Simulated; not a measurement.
# MgB2: biaxial strain in the a-b plane

A series on MgB2: biaxial strain in the a-b plane, -4.5 to +4.5 %; the length and tilt of c and the atoms relax. Wanted: energy, stress and any gap along the series.

Program: an electronic-structure code. Level of theory: DFT PBE, scalar-relativistic, plane waves, PAW. These are calculated values, not measurements.

**1. The system as given**

It takes space group P6/mmm (No. 191, hexagonal). The conventional cell has a = 3.063 Å, b = 3.063 Å, c = 3.521 Å, α = 90.00°, β = 90.00°, γ = 120.00°. Mg (site symmetry 6/mmm) is surrounded by 12 B at 2.50 Å. B (site symmetry -6m2) is surrounded by 3 B at 1.77 Å and 6 Mg at 2.50 Å.

Structure file:

```
Mg B
1.0
     3.06276    0.00000    0.00000
    -1.53138    2.65243    0.00000
     0.00000    0.00000    3.52087
Mg B
1 2
Direct
  0.00000 0.00000 0.00000
  0.66667 0.33333 0.50000
  0.33333 0.66667 0.50000
```

The structure comes from the Materials Project (structure only).

(A quick probe on a coarse mesh, which set the mesh and smearing, is not shown.)

**3. Full relaxation**

Input file input.yaml:

```yaml
crystal:
  lattice:
    - [3.0627620649, 0.0, 0.0]
    - [-1.5313810324, 2.6524297539, 0.0]
    - [0.0, 0.0, 3.52087048]
  atoms:
    - { symbol: Mg, position: [0.0, 0.0, 0.0] }
    - { symbol: B, position: [0.66666667, 0.33333333, 0.5] }
    - { symbol: B, position: [0.33333333, 0.66666667, 0.5] }
basis:
  ecutwfc: 420
kpoints:
  mp_grid: { grid: [15, 15, 12] }
hamiltonian:
  xc: pbe
scf:
  occupations: { method: gaussian, width: 0.1 }
output:
  forces: true
  stress: true
  eigenvalues: true
relax:
  adjacent_minimum: "off"
  f_tol: 0.005
  max_steps: 80
  cell: { stress_tol: 0.05 }
```

Further runs follow: reference cell for the strains; the cell strained by -1.5 %; the cell strained by +1.5 %; strain -3.0 %; strain +3.0 %; At -4.5 %; strain +4.5 %.

Q: Predict the outcome of this session. Wanted: relaxed cell; volume; formation energy; (1/V) d²E/dε² at zero strain, cubic fit; strain of the free axis c per applied strain.

As calculated:

| quantity | value |
| --- | --- |
| relaxed cell | a = 3.073 Å, b = 3.073 Å, c = 3.532 Å, α = 90.00°, β = 90.00°, γ = 120.00° |
| space group (0.01 Å) | P6/mmm (No. 191) |
| volume | 9.63 Å³/atom |
| formation energy (elements from runs with the same settings, not shown) | -0.13 eV/atom |
| largest energy cost | 66.7 meV/atom at -4.5 % |
| (1/V) d²E/dε² at zero strain, cubic fit | 960 GPa |
| strain of the free axis c per applied strain | -0.29 |

The cell grew by 1.0 % in volume on relaxing. Against the measured lattice constant a of MgB2, 3.085 Å (“MgB2 single crystals: high pressure growth and anisotropic properties”, 2002, arxiv:cond-mat/0207263), the calculated 3.073 Å is off by -0.4 %. 3 values of this kind are on record (3.085 to 3.0863 Å); this one was drawn at random among those near their median, those with a stated uncertainty first. Against the measured lattice constant c of MgB2, 3.518 Å (“Single crystal growth of MgB2 and thermodynamics of Mg-B-N system at high pressure”, 2003, arxiv:cond-mat/0301051), the calculated 3.532 Å is off by +0.4 %. 4 values of this kind are on record (3.518 to 3.524 Å); this one was drawn at random among those near their median, those with a stated uncertainty first. That is the cell relaxed with PBE, without thermal expansion or zero-point motion. The curvature of the energy, 960 GPa, is twice the biaxial modulus. Compression by 4.5 % costs 66.7 meV/atom and stretching 49.9. The free axis c moves against the applied strain (factor -0.29).

**Sources of the measured values.**

“MgB2 single crystals: high pressure growth and anisotropic properties”, 2002, arxiv:cond-mat/0207263 reports, for a bulk crystal of MgB2: lattice constant a 3.085 ± 0.001 Å.

From “Single crystal growth of MgB2 and thermodynamics of Mg-B-N system at high pressure”, 2003, arxiv:cond-mat/0301051, for a bulk crystal of MgB2: lattice constant c 3.518 ± 0.002 Å.

Wall time of the runs with 3 atoms in the input: PBE single point (2 runs), 0.73 to 5.5 s each; PBE cell relaxation (7 runs), 19 to 40 s each. They ran on 1 to 2 threads of Arm Neoverse N1 (where recorded). This isn't a like-for-like benchmark. Some hosts were shared with other jobs. The program was a development build.
